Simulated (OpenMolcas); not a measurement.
# Sc²⁺ among point charges: CASSCF and CASPT2 levels and susceptibility

Aim: the splitting of the states of Sc²⁺ in the field of 6 point charges, its lowest levels with spin-orbit coupling and its magnetic susceptibility.

Program: OpenMolcas 26.06. Level of theory: state-averaged CASSCF and CASPT2, spin-orbit coupling by RASSI with atomic mean-field integrals. These are calculated values, not measurements, unless marked.

### Step 1. What is computed

```
Species                           : Sc²⁺ (scandium, Z = 21, 19 electrons)
Basis                             : ANO-RCC-VDZP [5s4p2d1f], 34 functions
Scalar Hamiltonian                : DKH2, point nucleus
Inactive shells                   : 1s 2s 2p 3s 3p
Active space                      : 1 electron in 5 orbitals (3d)
Some configurations of this space : 3d
Orbitals                          : optimised for each spin and parity, averaged over all roots
```

Outer shells as boxes (Hund's rule):

3d
```
3d [↑ ][  ][  ][  ][  ]
```

The ion sits among 6 point charges of -1.3 e arranged as an octahedron (Oh), 1.96 Å from the ion.

The work runs as a chain of OpenMolcas steps in one folder; each step below is one input file. Labels, J, g values, rates, χT and fits are worked out afterwards by a script from the matrices that RASSI stores. The input lists half of the charges; inversion (Group=XYZ) makes the rest.

### Step 2. One- and two-electron integrals

a.inp

```
&GATEWAY
Coord
1

Sc 0.0 0.0 0.0
Basis=ANO-RCC-VDZP
Group=XYZ
NoMove
AngMom=0.0 0.0 0.0
AMFI
XField
3 Angstrom 0
1.960000 0.000000 0.000000 -1.300000
0.000000 1.960000 0.000000 -1.300000
0.000000 0.000000 1.960000 -1.300000
&SEWARD
```

Command:

```
> OMP_NUM_THREADS=1 MOLCAS_MEM=1689 MOLCAS_PROJECT=a pymolcas a.inp > a.log
```

Standard output:

```text
Basis set label: SC.ANO-RCC...5S4P2D1F.

      Electronic valence basis set:
      ------------------
      Associated Effective Charge  21.000000 au
      Associated Actual Charge     21.000000 au
      Nuclear Model: Point charge

      Shell  nPrim  nBasis  Cartesian Spherical Contaminant
         s      21       5        X
         p      15       4        X
         d      10       2                 X
         f       6       1                 X
                  Relativistic Douglas-Kroll-Hess integrals:
                    - DKH order of Hamiltonian: 2
                    - DKH order of Properties : 0
                  Atomic mean-field integrals
```

### Step 3. CASSCF: doublets of even parity, 5 roots

a.inp

```
&RASSCF
FileOrb=start.orb
Symmetry=1
Spin=2
nActEl=1 0 0
Inactive=3 6
Ras2=5 0
CIRoot=5 5 1
SDav=5
CIMx=300
Iter=120 100
PrWF=0.3
OrbListing=Nothing
MaxOrb=0
>>> COPY $Project.JobIph JOB001
```

start.orb holds the contracted functions of the basis, ordered by shell, or the orbitals of the step before.

Standard output:

```text
Wave function specifications:
      -----------------------------

      Number of closed shell electrons          18
      Number of electrons in active shells       1
      Max number of holes in RAS1 space          0
      Max nr of electrons in RAS3 space          0
      Number of inactive orbitals                9
      Number of active orbitals                  5
      Number of secondary orbitals              20
      Spin quantum number                      0.5
      State symmetry                             1
Orbital specifications:
      -----------------------

      Symmetry species                           1   2
                                                ag  au
      Frozen orbitals                            0   0
      Inactive orbitals                          3   6
      Active orbitals                            5   0
      RAS1 orbitals                              0   0
      RAS2 orbitals                              5   0
      RAS3 orbitals                              0   0
      Secondary orbitals                         7  13
      Deleted orbitals                           0   0
      Number of basis functions                 15  19
      Number of CSFs                             5
      Number of root(s) required                 5
      Iter CI   SX   CI       RASSCF       Energy    max ROT     max BLB   max BLB  Level Ln srch  Step   QN
          iter iter root      energy       change     param      element    value   shift minimum  type update
 Nr of preliminary CI iterations:   1
        1   1    6    0  -766.85153348    0.00E+00  -6.05E-02    4  10 2 -5.55E-02*  0.72   0.00    SX    NO
        2   1    6    0  -766.85760968   -6.08E-03* -2.51E-02    6   9 2  9.84E-03*  0.73   0.00    SX    NO
        3   1    5    0  -766.85844571   -8.36E-04* -1.28E-02    6   9 2  3.87E-03*  0.73   0.00    SX    NO
        4   1    5    0  -766.85866459   -2.19E-04*  6.60E-03    8  15 1  1.74E-03*  0.73   0.00    SX    NO
        5   1    4    0  -766.85872461   -6.00E-05* -7.15E-03    6  13 1  8.98E-04*  0.73   2.11    LS   YES
        6   1    4    0  -766.85874766   -2.31E-05* -4.70E-04    6  16 2 -3.21E-04*  0.73   1.03    QN   YES
        7   1    4    0  -766.85874799   -3.27E-07* -3.42E-04    5  11 2 -1.33E-04*  0.73   1.73    LS   YES
        8   1    4    0  -766.85874806   -7.08E-08*  1.98E-04    6  16 2  7.29E-05   0.73   1.00    QN   YES
        9   1    4    0  -766.85874808   -2.17E-08*  8.63E-05    6  16 2  3.77E-05   0.73   1.42    QN   YES
       10   1    3    0  -766.85874809   -4.40E-09   1.99E-05    6   9 2  1.45E-05   0.73   1.21    QN   YES
      Convergence after 10 iterations
       11   1    3    0  -766.85874809   -4.28E-10   1.99E-05    5   8 2  4.95E-06   0.73   1.21    QN   YES
      Natural orbitals and occupation numbers for root  1
      sym 1:   0.000000   1.000000   0.000000  -0.000000   0.000000
      Natural orbitals and occupation numbers for root  2
      sym 1:  -0.000000  -0.000000   0.000000   1.000000   0.000000
      Natural orbitals and occupation numbers for root  3
      sym 1:   1.000000   0.000000   0.000000  -0.000000   0.000000
::    RASSCF root number  1 Total energy:   -766.88558261
::    RASSCF root number  2 Total energy:   -766.88558261
::    RASSCF root number  3 Total energy:   -766.88558261
::    RASSCF root number  4 Total energy:   -766.81849630
::    RASSCF root number  5 Total energy:   -766.81849630
```

### Step 4. State interaction with spin-orbit coupling

a.inp

```
&RASSI
NrOfJobIphs=1 5
1 2 3 4 5
IphNames
JOB001
EJob
SpinOrbit
DIPRint=1.0
SOCoupling=1000.0
Subsets=2
Property=9
'ANGMOM' 1 'ANGMOM' 2 'ANGMOM' 3 'MLTPL  1' 1 'MLTPL  1' 2 'MLTPL  1' 3
'AMFI' 1 'AMFI' 2 'AMFI' 3
SOProperty=3
'ANGMOM' 1 'ANGMOM' 2 'ANGMOM' 3
```

Command:

```
> OMP_NUM_THREADS=1 MOLCAS_MEM=1689 MOLCAS_PROJECT=a pymolcas a.inp > a.log
```

Standard output:

```text
SPIN-FREE ENERGIES:
  (Shifted by EMIN (a.u.) =       -766.8855826148)

 SF State       Relative EMIN(au)   Rel lowest level(eV)    D:o, cm**(-1)      L_eff

     1             0.0000000000        0.0000000000              0.0000         2.0
     2             0.0000000000        0.0000000000              0.0000         2.0
     3             0.0000000000        0.0000000000              0.0000         2.0
     4             0.0670863197        1.8255117571          14723.7453         2.0
     5             0.0670863197        1.8255117571          14723.7453         2.0
     Dipole printing threshold changed to   1.00000000E+00
Eigenvalues of complex Hamiltonian:
   -----------------------------------
  (Shifted by EMIN (a.u.) =       -766.8855826148)

 SO State       Relative EMIN(au)   Rel lowest level(eV)    D:o, cm**(-1)     J-value

     1            -0.0001448821        0.0000000000              0.0000         1.0
     2            -0.0001448821        0.0000000000              0.0000         1.0
     3            -0.0001448821        0.0000000000              0.0000         1.9
     4            -0.0001448821        0.0000000000              0.0000         1.9
     5             0.0002851511        0.0117017980             94.3814         2.0
     6             0.0002851511        0.0117017980             94.3814         2.0
     7             0.0670886263        1.8295169644          14756.0495         1.1
     8             0.0670886263        1.8295169644          14756.0495         1.1
     9             0.0670886263        1.8295169644          14756.0495         2.1
    10             0.0670886263        1.8295169644          14756.0495         2.1
Weights of the five most important spin-orbit-free states for each spin-orbit state.

 SO State  Total energy (au)           Spin-free states, spin, and weights
 -------------------------------------------------------------------------------------------------------
    1        -0.000145       3 0.5  0.6666    1 0.5  0.1667    2 0.5  0.1667    5 0.5  0.0000    4 0.5  0.0000
    2        -0.000145       3 0.5  0.6666    1 0.5  0.1667    2 0.5  0.1667    5 0.5  0.0000    4 0.5  0.0000
    3        -0.000145       2 0.5  0.5000    1 0.5  0.5000    4 0.5  0.0000    3 0.5  0.0000    5 0.5  0.0000
    4        -0.000145       2 0.5  0.5000    1 0.5  0.5000    4 0.5  0.0000    3 0.5  0.0000    5 0.5  0.0000
    5         0.000285       3 0.5  0.3333    1 0.5  0.3333    2 0.5  0.3333    5 0.5  0.0000    4 0.5  0.0000
    6         0.000285       3 0.5  0.3333    1 0.5  0.3333    2 0.5  0.3333    5 0.5  0.0000    4 0.5  0.0000
    7         0.067089       5 0.5  1.0000    3 0.5  0.0000    1 0.5  0.0000    2 0.5  0.0000    4 0.5  0.0000
    8         0.067089       5 0.5  1.0000    3 0.5  0.0000    1 0.5  0.0000    2 0.5  0.0000    4 0.5  0.0000
    9         0.067089       4 0.5  1.0000    2 0.5  0.0000    1 0.5  0.0000    3 0.5  0.0000    5 0.5  0.0000
   10         0.067089       4 0.5  1.0000    2 0.5  0.0000    1 0.5  0.0000    3 0.5  0.0000    5 0.5  0.0000
 -------------------------------------------------------------------------------------------------------
```

These steps: 1.6 s of run time, 1 thread, shared host.

Spin-free states, with their symmetry labels:

```csv
state,degeneracy,E (cm-1),free-ion L (%)
2T2,3,0,D (100)
2E,2,14724,D (100)
```

With spin-orbit coupling:

```json
{"E (cm-1)": "0.0", "Degeneracy": "4", "Label": "Γ8", "2S+1": "2", "g": ""}
{"E (cm-1)": "94.4", "Degeneracy": "2", "Label": "Γ7", "2S+1": "2", "g": "2.00 2.00 2.00"}
{"E (cm-1)": "14756", "Degeneracy": "4", "Label": "Γ8", "2S+1": "2", "g": ""}
```

Principal g values are given for doublets only; a zero marks a field direction without first-order Zeeman splitting.

Powder χT (cm³ K/mol): 0.01 at 2 K, 0.03 at 5 K, 0.06 at 10 K, 0.11 at 20 K, 0.26 at 50 K, 0.41 at 100 K, 0.48 at 150 K, 0.52 at 200 K, 0.54 at 250 K, 0.56 at 300 K.

A ligand-field fit to the states below 45000 cm-1 gives 10Dq = 14724 cm-1, the gap between the two states.

Orbitals of the lowest block (energies include the constant potential of the surroundings):

```
shell     space  energy (hartree)  mean occupation  ⟨r²⟩ (bohr²)
   1s  inactive         -165.3220            2.000       0.00713
   2s  inactive          -17.7597            2.000         0.137
   2p  inactive          -14.1862            6.000         0.115
   3s  inactive           -1.0718            2.000          1.32
   3p  inactive           -0.0585            6.000          1.59
   3d      RAS2                              1.000          4.21
```

### Step 5. CASPT2: IPEA 0.25, imaginary shift 0.1 (closed shells correlated: 3s 3p)

a.inp

```
>>> COPY JOB001 $Project.JobIph
&CASPT2
Multistate=5 1 2 3 4 5
NoMult
Frozen=2 3
IPEA=0.25
Imaginary=0.1
MaxIter=60
WThr=0.0 0.3 0.05
PrWF=0.5
NoMix
```

Standard output:

```text
Orbital specifications:
      -----------------------

      Symmetry species                           1   2
                                                ag  au
      Frozen orbitals                            2   3
      Inactive orbitals                          1   3
      Active orbitals                            5   0
      Secondary orbitals                         7  13
      Deleted orbitals                           0   0
      Number of basis functions                 15  19
Type of calculation                        SS-CASPT2
      Fock operator                              state-specific
      IPEA shift                                 0.25
      Real shift                                 0.00
      Imaginary shift                            0.10
      The input orbitals will be transformed to quasi-canonical
Reference energy:        -766.8855826148
      E2 (Non-variational):      -0.2160694443
      Shift correction:          -0.0001124560
      E2 (Variational):          -0.2161819004
      Total energy:            -767.1017645151
      Residual norm:              0.0000000400
      Reference weight:           0.95514
      Contributions to the CASPT2 correlation energy
      Active & Virtual Only:         -0.0000000017
      One Inactive Excited:          -0.0373208232
      Two Inactive Excited:          -0.1787486195
Reference energy:        -766.8855826148
      E2 (Non-variational):      -0.2160704194
      Shift correction:          -0.0001124589
      E2 (Variational):          -0.2161828783
      Total energy:            -767.1017654931
      Residual norm:              0.0000000401
      Reference weight:           0.95514
      Contributions to the CASPT2 correlation energy
      Active & Virtual Only:         -0.0000000017
      One Inactive Excited:          -0.0373217980
      Two Inactive Excited:          -0.1787486197
::    CASPT2 Root  1     Total energy:   -767.10176452
::    CASPT2 Root  2     Total energy:   -767.10176549
::    CASPT2 Root  3     Total energy:   -767.10176456
::    CASPT2 Root  4     Total energy:   -767.03446296
::    CASPT2 Root  5     Total energy:   -767.03440704
```

Time for this run: 0.47 s (1 thread, shared host).

SS-CASPT2: lowest energy less the reference's lowest, -0.2162 hartree; reference weights 0.955.

Spin-free states, with their symmetry labels:

```csv
state,degeneracy,E (cm-1),free-ion L (%)
2T2,3,0,D (100)
2E,2,14777,D (100)
```

With spin-orbit coupling:

```
E (cm-1)  Degeneracy  Label  2S+1               g
       0           4     Γ8     2                
      94           2     Γ7     2  2.00 2.00 2.00
   14810           4     Γ8     2
```

Powder χT (cm³ K/mol): 0.01 at 2 K, 0.03 at 5 K, 0.06 at 10 K, 0.11 at 20 K, 0.26 at 50 K, 0.41 at 100 K, 0.48 at 150 K, 0.52 at 200 K, 0.54 at 250 K, 0.56 at 300 K.

A ligand-field fit to the states below 45000 cm-1 gives 10Dq = 14777 cm-1, the gap between the two states.

### Step 6. The methods side by side

A. CASSCF
B. SS-CASPT2, IPEA 0.25, imaginary shift 0.1 (closed shells correlated: 3s 3p)

```csv
method,ground state,first state of that spin (cm-1),first gap with spin-orbit (cm-1),χT at 300 K
A,2T2,2E 14720,94.4,0.56
B,2T2,2E 14780,94.4,0.56
```

### Step 7. Results

| quantity | value |
| --- | --- |
| method | SS-CASPT2, IPEA 0.25, imaginary shift 0.1 (closed shells correlated: 3s 3p) |
| spin-free ground state | 2T2, 3-fold in its orbital part |
| first state of the same spin within the active space | 2E at 14800 cm⁻¹ |
| lowest level | 4-fold Γ8 |
| next level | 94.4 cm⁻¹ |
| χT at 300 K | 0.56 cm³ K/mol |
| effective moment at 300 K | 2.11 μB |

Cost by method:

```csv
method,time of its own steps,time with the reference
A. CASSCF,1.6 s,1.6 s
"B. SS-CASPT2, IPEA 0.25, imaginary shift 0.1, +3s 3p",0.47 s,2.1 s
```

Times are of one thread on a shared host.

In words: The spin-free ground state (2T2) comes to 100 % from free-ion D terms and keeps the highest spin of the shell. χT at 300 K is 0.56, against 0.38 cm³ K/mol for the spin alone, so orbital moment adds to it. A ligand-field fit to the states below 45000 cm-1 gives 10Dq = 14777 cm-1, the gap between the two states. CASPT2 does not keep the components of a term degenerate, and the means are used. The field of point charges can differ much from that of real complexes. Point charges carry no covalency, so the field is a model and not that of real ligands.

Cost: of two timed runs behind this, the shorter needed 0.47 s of wall time and the longer 1.6 s, on one thread (processor not recorded).
